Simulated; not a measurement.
**Te: energies, forces and stress near the listed structure**

A set of self-consistent runs on Te under further strains and shifts, swapped elements, to map its energy surface near the listed cell.

Method: DFT PBEsol, scalar-relativistic, plane waves, PAW.

**1. Starting point**

Symmetry: R-3m, No. 166, trigonal system. Conventional cell: a = 4.612 Å, b = 4.612 Å, c = 5.073 Å, α = 90.00°, β = 90.00°, γ = 120.00°. Around Te (site symmetry -3m) lie 6 Te at 3.15 Å.

As a file:

```xyz
1
Lattice="2.3059 1.3313 1.6910 -2.3059 1.3313 1.6910 0.0000 -2.6626 1.6910" Properties=species:S:1:pos:R:3 pbc="T T T"
Te    0.0000    0.0000    2.5364
```

The structure comes from the Materials Project (structure only).

**2. A distortion that keeps the symmetry**

Against the listed cell: strain xx, yy, zz, yz, xz, xy = +2.6, +2.6, -3.4, +0.0, +0.0, +0.0 %.

input.yaml

```yaml
crystal:
  lattice:
    - [2.3649585529, 1.3654094572, 1.632801806]
    - [-2.3649585529, 1.3654094572, 1.632801806]
    - [0.0, -2.7308189142, 1.632801806]
  atoms:
    - { symbol: Te, position: [0.5, 0.5, 0.5] }
basis:
  ecutwfc: 420
kpoints:
  mp_grid: { grid: [15, 15, 15] }
hamiltonian:
  xc: pbesol
scf:
  occupations: { method: gaussian, width: 0.1 }
output:
  forces: true
  stress: true
  eigenvalues: true
  write_density: true
  write_potential: true
  elf: true
  volumetric_format: npy
```

Started as:

```sh
> dft run input.yaml --threads 1 --pin off --max-ram 1331MiB --backend cpu --events-out ev --progress --plain --runs-dir out
```

Standard output (excerpt; [...] marks lines left out):

```text
Warning: RAYON_NUM_THREADS=1 ignored (pool sized by the plan → 1); use --threads N
[...]
Pseudopotentials: kind: paw
Pseudopotential: Te, paw, valence charge 16, recommended cutoff 420 eV (normal), Te.paw
Functional definition: PBEsol
[...]
Crystal: 1 atoms, lattice volume = 31.635 Å³
Basis set: ecut = 420 eV, 629 PW (Γ), exchange–correlation on 48×48×48 points (8 copies of the dense FFT grid, shifted against one another)
Bands: 12, of which v1, the nominal top of the filled ones, is band 8 counted from 1 (7 counted from 0)
Symmetry: 12 space group operations
Space group: R-3m (ITA 166), of the structure as read, at distance tolerance 3.2e-5 Å
k-points: 344 of 3375
[...]
SCF iter   1: F=—  HF=-6901.488641 eV  |F-HF|=—  |Δ(HF+E_count)|=         —  Δρ=1.67e-3  dr2=3.86e-4  ethr=1.77e-3  ⟨swp⟩=5.2  Hψ=25402  notcnv=0
[...]
SCF iter   6: F=-6901.487698 eV  HF=-6901.487698 eV  |F-HF|=9.16e-10  |Δ(HF+E_count)|=   7.34e-9  Δρ=1.82e-6  dr2=1.09e-9  ethr=8.37e-11  ⟨swp⟩=6.8  Hψ=24506  notcnv=0
[...]
SCF converged after 6 iterations
Free energy (F): -6901.487698 eV
[...]
E sigma→0 (E₀):  -6901.486712 eV
Entropy (-TS):   -0.001972 eV (-1.972 meV/atom)
Fermi energy:    9.641030 eV
[...]
--- Forces (eV/Å), atoms counted from 1 ---
  atom   1  Te    -0.00000000     0.00000000     0.00000000
[...]
--- Stress (GPa, compression-positive) ---
       -2.120817       0.000000       0.000000
        0.000000      -2.120817       0.000000
        0.000000       0.000000      -1.212408
  P = ⅓ Tr σ = -1.8180 GPa (-18.180 kbar)
--- Band table (eV; the first three rows and the last of 344) ---
  k-point 0: bands = ["-27.6430", "-27.6430", "-27.5778", "-27.5778", "-27.5487", "-4.0933", "10.5941", "11.3009", "11.3009", "16.0613", "16.0613", "16.2915"]
[...]
```

Wall time 18 s (1 thread of an x86-64 CPU, shared host); peak memory 0.41 GiB.

The maps below are laid out on this run's own conventional cell (a, b, c = 4.730, 4.730, 4.898 Å).

Density in a lattice plane of the grid's cell (edges 4.73 and 4.90 Å, at 0.000 of the third edge), which holds Te.

Values in e/Å³, 12 rows by 12 columns:
```
 0.03  0.04  0.04  0.07  0.13  0.20  0.23  0.20  0.13  0.07  0.04  0.04
 0.09  0.09  0.08  0.09  0.13  0.19  0.22  0.19  0.13  0.09  0.08  0.09
 0.30  0.26  0.18  0.13  0.13  0.15  0.17  0.15  0.13  0.13  0.18  0.26
 1.11  0.75  0.41  0.20  0.12  0.11  0.11  0.11  0.12  0.20  0.41  0.75
 9.13  4.66  0.80  0.29  0.13  0.08  0.07  0.08  0.13  0.29  0.80  4.66
17.52  9.56  1.28  0.34  0.13  0.07  0.05  0.07  0.13  0.34  1.28  9.56
 9.13  4.66  0.80  0.29  0.13  0.08  0.07  0.08  0.13  0.29  0.80  4.66
 1.11  0.75  0.41  0.20  0.12  0.11  0.11  0.11  0.12  0.20  0.41  0.75
 0.30  0.26  0.18  0.13  0.13  0.15  0.17  0.15  0.13  0.13  0.18  0.26
 0.09  0.09  0.08  0.09  0.13  0.19  0.22  0.19  0.13  0.09  0.08  0.09
 0.03  0.04  0.04  0.07  0.13  0.20  0.23  0.20  0.13  0.07  0.04  0.04
 0.02  0.03  0.04  0.06  0.12  0.20  0.23  0.20  0.12  0.06  0.04  0.03
```
Columns run along the first of these edges and rows up along the second, over one cell in 12 and 12 even steps from the bottom left corner. Atoms in the plane (fractional): Te at (0.00, 0.50).

ELF in the same plane.

Values, 12 rows by 12 columns:
```
0.07 0.06 0.06 0.13 0.29 0.44 0.49 0.44 0.29 0.13 0.06 0.06
0.40 0.32 0.18 0.17 0.32 0.46 0.50 0.46 0.32 0.17 0.18 0.32
0.63 0.63 0.50 0.28 0.29 0.43 0.48 0.43 0.29 0.28 0.50 0.63
0.48 0.52 0.57 0.48 0.26 0.28 0.33 0.28 0.26 0.48 0.57 0.52
0.04 0.20 0.49 0.55 0.29 0.14 0.12 0.14 0.29 0.55 0.49 0.20
0.30 0.04 0.44 0.54 0.32 0.10 0.06 0.10 0.32 0.54 0.44 0.04
0.04 0.20 0.49 0.55 0.29 0.14 0.12 0.14 0.29 0.55 0.49 0.20
0.48 0.52 0.57 0.48 0.26 0.28 0.33 0.28 0.26 0.48 0.57 0.52
0.63 0.63 0.50 0.28 0.29 0.43 0.48 0.43 0.29 0.28 0.50 0.63
0.40 0.32 0.18 0.17 0.32 0.46 0.50 0.46 0.32 0.17 0.18 0.32
0.07 0.06 0.06 0.13 0.29 0.44 0.49 0.44 0.29 0.13 0.06 0.06
0.02 0.02 0.04 0.12 0.26 0.40 0.46 0.40 0.26 0.12 0.04 0.02
```
Columns run along the first of these edges and rows up along the second, over one cell in 12 and 12 even steps from the bottom left corner. Atoms in the plane (fractional): Te at (0.00, 0.50).

Both are smooth fields of the valence electrons: close to the nuclei they are not physical.

The highest ELF values outside the cores: 0.63 beside Te, off the lines to its neighbours, 1.2 Å from Te.

**3. A distortion that keeps the symmetry**

Against the listed cell: strain xx, yy, zz, yz, xz, xy = +0.2, +0.2, +1.7, +0.0, +0.0, +0.0 %.

input.yaml

```yaml
crystal:
  lattice:
    - [2.3095707306, 1.333431283, 1.7190066258]
    - [-2.3095707306, 1.333431283, 1.7190066258]
    - [0.0, -2.666862566, 1.7190066258]
  atoms:
    - { symbol: Te, position: [0.5, 0.5, 0.5] }
basis:
  ecutwfc: 420
kpoints:
  mp_grid: { grid: [15, 15, 15] }
hamiltonian:
  xc: pbesol
scf:
  occupations: { method: gaussian, width: 0.1 }
output:
  forces: true
  stress: true
  eigenvalues: true
```

Started as:

```sh
> dft run input.yaml --threads 1 --pin off --max-ram 1331MiB --backend cpu --events-out ev --progress --plain --runs-dir out
```

Standard output (excerpt; [...] marks lines left out):

```text
Warning: RAYON_NUM_THREADS=1 ignored (pool sized by the plan → 1); use --threads N
[...]
[... 3 set-up lines as earlier in the session ...]
[...]
Crystal: 1 atoms, lattice volume = 31.764 Å³
Basis set: ecut = 420 eV, 635 PW (Γ), exchange–correlation on 48×48×48 points (8 copies of the dense FFT grid, shifted against one another)
Bands: 12, of which v1, the nominal top of the filled ones, is band 8 counted from 1 (7 counted from 0)
[... 2 set-up lines as earlier in the session ...]
k-points: 344 of 3375
[...]
SCF iter   1: F=—  HF=-6901.493692 eV  |F-HF|=—  |Δ(HF+E_count)|=         —  Δρ=1.63e-3  dr2=3.25e-4  ethr=1.77e-3  ⟨swp⟩=5.2  Hψ=25149  notcnv=0
[...]
SCF iter   6: F=-6901.492797 eV  HF=-6901.492797 eV  |F-HF|=8.56e-10  |Δ(HF+E_count)|=   6.44e-9  Δρ=1.71e-6  dr2=1.01e-9  ethr=8.85e-11  ⟨swp⟩=3.2  Hψ=17829  notcnv=0
[...]
SCF converged after 6 iterations
Free energy (F): -6901.492797 eV
[...]
E sigma→0 (E₀):  -6901.491658 eV
Entropy (-TS):   -0.002278 eV (-2.278 meV/atom)
Fermi energy:    9.633063 eV
[...]
--- Forces (eV/Å), atoms counted from 1 ---
  atom   1  Te     0.00000000     0.00000000    -0.00000000
[...]
--- Stress (GPa, compression-positive) ---
       -1.473255       0.000000       0.000000
        0.000000      -1.473255       0.000000
        0.000000       0.000000      -1.014471
  P = ⅓ Tr σ = -1.3203 GPa (-13.203 kbar)
--- Band table (eV; the first three rows and the last of 344) ---
  k-point 0: bands = ["-27.6804", "-27.6804", "-27.6184", "-27.6184", "-27.5993", "-4.1516", "10.6634", "11.0636", "11.0636", "15.8571", "15.8571", "16.1504"]
[...]
```

It took 13 s on 1 thread of an x86-64 CPU, shared host; peak memory 0.42 GiB.

**4. One element swapped, cell strained: Te → Se, first probe**

Against the listed cell: Se takes all sites of Te, and lengths are scaled by 0.922 as a first guess of the size; strain xx, yy, zz, yz, xz, xy = +0.2, +0.2, +3.2, +0.0, +0.0, +0.0 %.

input.yaml

```yaml
crystal:
  lattice:
    - [2.1305008163, 1.2300452198, 1.6090862538]
    - [-2.1305008163, 1.2300452198, 1.6090862538]
    - [0.0, -2.4600904395, 1.6090862538]
  atoms:
    - { symbol: Se, position: [0.5, 0.5, 0.5] }
basis:
  ecutwfc: 420
kpoints:
  mp_grid: { grid: [6, 6, 6] }
hamiltonian:
  xc: pbesol
scf:
  occupations: { method: gaussian, width: 0.1 }
output:
  forces: true
  stress: true
  eigenvalues: true
```

Started as:

```sh
> dft run input.yaml --threads 1 --pin off --max-ram 1331MiB --backend cpu --events-out ev --progress --plain --runs-dir out
```

Standard output (excerpt; [...] marks lines left out):

```text
Warning: RAYON_NUM_THREADS=1 ignored (pool sized by the plan → 1); use --threads N
[...]
[... 1 set-up line as earlier in the session ...]
Pseudopotential: Se, paw, valence charge 16, recommended cutoff 420 eV (normal), Se.paw
[... 1 set-up line as earlier in the session ...]
[...]
Crystal: 1 atoms, lattice volume = 25.301 Å³
Basis set: ecut = 420 eV, 485 PW (Γ), exchange–correlation on 40×40×40 points (8 copies of the dense FFT grid, shifted against one another)
Bands: 12, of which v1, the nominal top of the filled ones, is band 8 counted from 1 (7 counted from 0)
[... 1 set-up line as earlier in the session ...]
Space group: R-3m (ITA 166), of the structure as read, at distance tolerance 2.9e-5 Å
k-points: 32 of 216
[...]
SCF iter   1: F=—  HF=-5423.837532 eV  |F-HF|=—  |Δ(HF+E_count)|=         —  Δρ=1.57e-3  dr2=8.54e-4  ethr=1.77e-3  ⟨swp⟩=5.2  Hψ=2299  notcnv=0
[...]
SCF iter   6: F=-5423.837213 eV  HF=-5423.837213 eV  |F-HF|=1.82e-9  |Δ(HF+E_count)|=   1.31e-8  Δρ=3.38e-6  dr2=2.92e-9  ethr=2.83e-10  ⟨swp⟩=2.9  Hψ=1429  notcnv=0
[...]
SCF converged after 6 iterations
Free energy (F): -5423.837213 eV
[...]
E sigma→0 (E₀):  -5423.834947 eV
Entropy (-TS):   -0.004533 eV (-4.533 meV/atom)
Fermi energy:    7.763987 eV
[...]
--- Forces (eV/Å), atoms counted from 1 ---
  atom   1  Se     0.00000000     0.00000000     0.00000000
[...]
--- Stress (GPa, compression-positive) ---
       -9.187267       0.000000       0.000000
        0.000000      -9.187267       0.000000
        0.000000       0.000000      -8.114922
  P = ⅓ Tr σ = -8.8298 GPa (-88.298 kbar)
--- Band table (eV; the first three rows and the last of 32) ---
  k-point 0: bands = ["-40.5939", "-40.5939", "-40.5703", "-40.5703", "-40.5558", "-7.3027", "8.8218", "9.1570", "9.1570", "14.9052", "15.8191", "15.8191"]
[...]
```

It took 1.8 s on 1 thread of an x86-64 CPU, shared host; peak memory 0.28 GiB.

**5. Substitution of an element, cell strained: Te → Se**

input.yaml: that of step 4 with these lines changed.

```diff
@@ -10,3 +10,3 @@
 kpoints:
-  mp_grid: { grid: [6, 6, 6] }
+  mp_grid: { grid: [15, 15, 15] }
 hamiltonian:
```

Started as:

```sh
> dft run input.yaml --threads 1 --pin off --max-ram 1331MiB --backend cpu --events-out ev --progress --plain --runs-dir out
```

Standard output (excerpt; [...] marks lines left out):

```text
Warning: RAYON_NUM_THREADS=1 ignored (pool sized by the plan → 1); use --threads N
[...]
[... 3 set-up lines as earlier in the session ...]
[...]
Crystal: 1 atoms, lattice volume = 25.301 Å³
Basis set: ecut = 420 eV, 485 PW (Γ), exchange–correlation on 40×40×40 points (8 copies of the dense FFT grid, shifted against one another)
Bands: 12, of which v1, the nominal top of the filled ones, is band 8 counted from 1 (7 counted from 0)
[... 2 set-up lines as earlier in the session ...]
k-points: 344 of 3375
[...]
SCF iter   1: F=—  HF=-5423.985444 eV  |F-HF|=—  |Δ(HF+E_count)|=         —  Δρ=1.35e-3  dr2=3.60e-4  ethr=1.77e-3  ⟨swp⟩=5.2  Hψ=24996  notcnv=0
[...]
SCF iter   6: F=-5423.985268 eV  HF=-5423.985268 eV  |F-HF|=5.73e-11  |Δ(HF+E_count)|=   4.44e-9  Δρ=4.24e-7  dr2=2.59e-11  ethr=9.30e-11  ⟨swp⟩=2.0  Hψ=13655  notcnv=0
[...]
SCF converged after 6 iterations
Free energy (F): -5423.985268 eV
[...]
E sigma→0 (E₀):  -5423.983770 eV
Entropy (-TS):   -0.002995 eV (-2.995 meV/atom)
Fermi energy:    7.763799 eV
[...]
--- Forces (eV/Å), atoms counted from 1 ---
  atom   1  Se     0.00000000     0.00000000    -0.00000000
[...]
--- Stress (GPa, compression-positive) ---
       -9.868787       0.000000       0.000000
        0.000000      -9.868787       0.000000
        0.000000       0.000000      -7.779197
  P = ⅓ Tr σ = -9.1723 GPa (-91.723 kbar)
--- Band table (eV; the first three rows and the last of 344) ---
  k-point 0: bands = ["-40.5703", "-40.5703", "-40.5501", "-40.5501", "-40.5375", "-7.2894", "8.8298", "9.1731", "9.1731", "14.9175", "15.8267", "15.8267"]
[...]
```

Wall time 9.8 s (1 thread of an x86-64 CPU, shared host); peak memory 0.39 GiB.

**6. A run with other settings**

input.yaml: that of step 5 with these lines changed.

```diff
@@ -15,5 +15,7 @@
   occupations: { method: gaussian, width: 0.1 }
+  max_iter: 80
 output:
   forces: true
+  eigenvalues: true
   stress: true
-  eigenvalues: true
+total_charge: 0.5
```

Started as:

```sh
> dft run input.yaml --threads 1 --pin off --max-ram 1331MiB --backend cpu --events-out ev --progress --plain --runs-dir out
```

Standard output (excerpt; [...] marks lines left out):

```text
Warning: RAYON_NUM_THREADS=1 ignored (pool sized by the plan → 1); use --threads N
[...]
[... 3 set-up lines as earlier in the session ...]
[...]
Crystal: 1 atoms, lattice volume = 25.301 Å³
Basis set: ecut = 420 eV, 485 PW (Γ), exchange–correlation on 40×40×40 points (8 copies of the dense FFT grid, shifted against one another)
Bands: 12, of which v1, the nominal top of the filled ones, is band 8 counted from 1 (7 counted from 0)
[... 2 set-up lines as earlier in the session ...]
k-points: 344 of 3375
[...]
SCF iter   1: F=—  HF=-5428.583137 eV  |F-HF|=—  |Δ(HF+E_count)|=         —  Δρ=8.73e-2  dr2=1.40e0  ethr=1.77e-3  ⟨swp⟩=5.1  Hψ=24733  notcnv=0
[...]
SCF iter   7: F=-5427.653959 eV  HF=-5427.653959 eV  |F-HF|=1.82e-12  |Δ(HF+E_count)|=   7.54e-9  Δρ=3.99e-7  dr2=2.36e-11  ethr=1.22e-11  ⟨swp⟩=1.0  Hψ=10521  notcnv=0
[...]
SCF converged after 7 iterations
Free energy (F): -5427.653959 eV
[...]
E sigma→0 (E₀):  -5427.652469 eV
Entropy (-TS):   -0.002980 eV (-2.980 meV/atom)
Fermi energy:    6.945088 eV
[...]
--- Forces (eV/Å), atoms counted from 1 ---
  atom   1  Se     0.00000000     0.00000000     0.00000000
[...]
--- Stress (GPa, compression-positive) ---
      -16.066570       0.000000       0.000000
        0.000000     -16.066570       0.000000
        0.000000       0.000000     -12.495402
  P = ⅓ Tr σ = -14.8762 GPa (-148.762 kbar)
--- Band table (eV; the first three rows and the last of 344) ---
  k-point 0: bands = ["-41.2632", "-41.2632", "-41.2475", "-41.2475", "-41.2381", "-7.4092", "8.7160", "9.0555", "9.0555", "15.3631", "15.9960", "15.9960"]
[...]
```

It took 13 s on 1 thread of an x86-64 CPU, shared host; peak memory 0.39 GiB.

**7. A look at that input**

The program finished normally. Convergence says nothing about whether the input makes sense.

The suspect setting: total_charge is 0.5. The net charge is not the one intended, so the run treats another number of electrons.

The way back: delete total_charge (the default then holds).

| run | ending | energy change | pressure (GPa) | gap (eV) | force (eV/Å) | cycles | time |
| --- | --- | --- | --- | --- | --- | --- | --- |
| step 5 | converged | - | -9.2 | 0.00 | 0.00 | 6 | 9.8 s |
| altered | converged | not comparable | -14.9 | 0.00 | 0.00 | 7 | 13 s |

After a change of charge the difference of the totals has no physical meaning; the pressure goes from -9.2 to -14.9 GPa. A charged periodic cell is neutralised by a uniform background, so its energy and pressure also depend on the cell's size.

**8. A change within a subgroup**

The change: strain xx, yy, zz, yz, xz, xy = +0.1, +1.3, +1.2, -1.2, -2.0, -1.1 %.

input.yaml

```yaml
crystal:
  lattice:
    - [2.2598225816, 1.3047095669, 1.6492600025]
    - [-2.3554449604, 1.3531796762, 1.7414961762]
    - [-0.0058348434, -2.7164807888, 1.7415081366]
  atoms:
    - { symbol: Te, position: [0.5, 0.5, 0.5] }
basis:
  ecutwfc: 420
kpoints:
  mp_grid: { grid: [12, 12, 12] }
hamiltonian:
  xc: pbesol
scf:
  occupations: { method: gaussian, width: 0.1 }
output:
  forces: true
  stress: true
  eigenvalues: true
```

Started as:

```sh
> dft run input.yaml --threads 1 --pin off --max-ram 1331MiB --backend cpu --events-out ev --progress --plain --runs-dir out
```

Standard output (excerpt; [...] marks lines left out):

```text
Warning: 2 symmetry operations that the atoms keep within the bar at which the run's group was sought (crystal.symmetry.tolerance 1.0e-5, or twice it) were not taken beside the 2 unitary ones that the detection took (of a slab, those that keep its plane). If the more symmetric cell is [...]
Warning: RAYON_NUM_THREADS=1 ignored (pool sized by the plan → 1); use --threads N
[...]
[... 3 set-up lines as earlier in the session ...]
[...]
Crystal: 1 atoms, lattice volume = 31.921 Å³
Basis set: ecut = 420 eV, 639 PW (Γ), exchange–correlation on 48×48×48 points (8 copies of the dense FFT grid, shifted against one another)
Bands: 12, of which v1, the nominal top of the filled ones, is band 8 counted from 1 (7 counted from 0)
Symmetry: 2 space group operations
k-points: 868 of 1728
[...]
SCF iter   1: F=—  HF=-6901.473279 eV  |F-HF|=—  |Δ(HF+E_count)|=         —  Δρ=1.72e-3  dr2=3.76e-4  ethr=1.77e-3  ⟨swp⟩=5.2  Hψ=63366  notcnv=0
[...]
SCF iter   6: F=-6901.472400 eV  HF=-6901.472400 eV  |F-HF|=1.35e-9  |Δ(HF+E_count)|=   6.94e-9  Δρ=1.93e-6  dr2=1.45e-9  ethr=1.22e-10  ⟨swp⟩=3.4  Hψ=47024  notcnv=0
[...]
SCF converged after 6 iterations
Free energy (F): -6901.472400 eV
[...]
E sigma→0 (E₀):  -6901.470759 eV
Entropy (-TS):   -0.003282 eV (-3.282 meV/atom)
Fermi energy:    9.570279 eV
[...]
--- Forces (eV/Å), atoms counted from 1 ---
  atom   1  Te     0.00000000     0.00000000     0.00000000
[...]
--- Stress (GPa, compression-positive) ---
       -0.879323       0.964074       1.379284
        0.964074      -1.992673       0.796400
        1.379284       0.796400      -0.838408
  P = ⅓ Tr σ = -1.2368 GPa (-12.368 kbar)
--- Band table (eV; the first three rows and the last of 868) ---
  k-point 0: bands = ["-27.7727", "-27.7315", "-27.6915", "-27.6879", "-27.6679", "-4.2075", "10.3254", "10.6275", "11.6166", "15.4781", "15.5518", "16.6538"]
[...]
```

Wall time 32 s (1 thread of an x86-64 CPU, shared host); peak memory 0.58 GiB.

**9. Changing settings: ecutwfc left out**

input.yaml: that of step 8 with these lines changed.

```diff
@@ -7,4 +7,2 @@
     - { symbol: Te, position: [0.5, 0.5, 0.5] }
-basis:
-  ecutwfc: 420
 kpoints:
@@ -17,3 +15,3 @@
   forces: true
+  eigenvalues: true
   stress: true
-  eigenvalues: true
```

Started as:

```sh
> dft run input.yaml --threads 1 --pin off --max-ram 1331MiB --backend cpu --events-out ev --progress --plain --runs-dir out
```

Standard output (excerpt; [...] marks lines left out):

```text
Warning: 2 symmetry operations that the atoms keep within the bar at which the run's group was sought (crystal.symmetry.tolerance 1.0e-5, or twice it) were not taken beside the 2 unitary ones that the detection took (of a slab, those that keep its plane). If the more symmetric cell is [...]
Warning: RAYON_NUM_THREADS=1 ignored (pool sized by the plan → 1); use --threads N
[...]
[... 3 set-up lines as earlier in the session ...]
[...]
Crystal: 1 atoms, lattice volume = 31.921 Å³
Basis set: ecut = 420 eV, 639 PW (Γ), exchange–correlation on 48×48×48 points (8 copies of the dense FFT grid, shifted against one another)
Bands: 12, of which v1, the nominal top of the filled ones, is band 8 counted from 1 (7 counted from 0)
[... 1 set-up line as earlier in the session ...]
k-points: 868 of 1728
[...]
SCF iter   1: F=—  HF=-6901.473279 eV  |F-HF|=—  |Δ(HF+E_count)|=         —  Δρ=1.72e-3  dr2=3.76e-4  ethr=1.77e-3  ⟨swp⟩=5.2  Hψ=63366  notcnv=0
[...]
SCF iter   6: F=-6901.472400 eV  HF=-6901.472400 eV  |F-HF|=1.35e-9  |Δ(HF+E_count)|=   6.94e-9  Δρ=1.93e-6  dr2=1.45e-9  ethr=1.22e-10  ⟨swp⟩=3.4  Hψ=47024  notcnv=0
[...]
SCF converged after 6 iterations
Free energy (F): -6901.472400 eV
[...]
E sigma→0 (E₀):  -6901.470759 eV
Entropy (-TS):   -0.003282 eV (-3.282 meV/atom)
Fermi energy:    9.570279 eV
[...]
--- Forces (eV/Å), atoms counted from 1 ---
  atom   1  Te     0.00000000     0.00000000     0.00000000
[...]
--- Stress (GPa, compression-positive) ---
       -0.879323       0.964074       1.379284
        0.964074      -1.992673       0.796400
        1.379284       0.796400      -0.838408
  P = ⅓ Tr σ = -1.2368 GPa (-12.368 kbar)
--- Band table (eV; the first three rows and the last of 868) ---
  k-point 0: bands = ["-27.7727", "-27.7315", "-27.6915", "-27.6879", "-27.6679", "-4.2075", "10.3254", "10.6275", "11.6166", "15.4781", "15.5518", "16.6538"]
[...]
```

It took 34 s on 1 thread of an x86-64 CPU, shared host; peak memory 0.59 GiB.

| run | ending | energy change | pressure (GPa) | gap (eV) | force (eV/Å) | cycles | time |
| --- | --- | --- | --- | --- | --- | --- | --- |
| step 8 | converged | 0 | -1.2 | 0.00 | 0.00 | 6 | 32 s |
| variant | converged | 0.0 meV/atom | -1.2 | 0.00 | 0.00 | 6 | 34 s |

The changed keys (ecutwfc) make no visible difference here (energy 0.0 meV/atom).

**10. Summary of results**

```
step                                                case  energy (meV/atom)  pressure (GPa)  largest force (eV/Å)  gap on the mesh (eV)
   2                a distortion that keeps the symmetry               +0.0            -1.8                  0.00                  0.00
   3                a distortion that keeps the symmetry               -4.9            -1.3                  0.00                  0.00
   5  substitution of an element, cell strained: Te → Se                n/a            -9.2                  0.00                  0.00
   8                          a change within a subgroup             +16.0*            -1.2                  0.00                  0.00
```

Energies are counted from step 2, with the smearing taken to zero; a star marks another k mesh, which can shift energies by itself, so starred rows don't rank against the others. Other atoms or functionals have another zero of energy (n/a). A gap of 0.00 means none on the mesh at this level.

What this shows: The distorted cells of the listed formula and level show no gap on the mesh. The runs treat Te without spin-orbit coupling. Spin polarisation is off in the runs that give these values; a magnetic solution could lie lower.
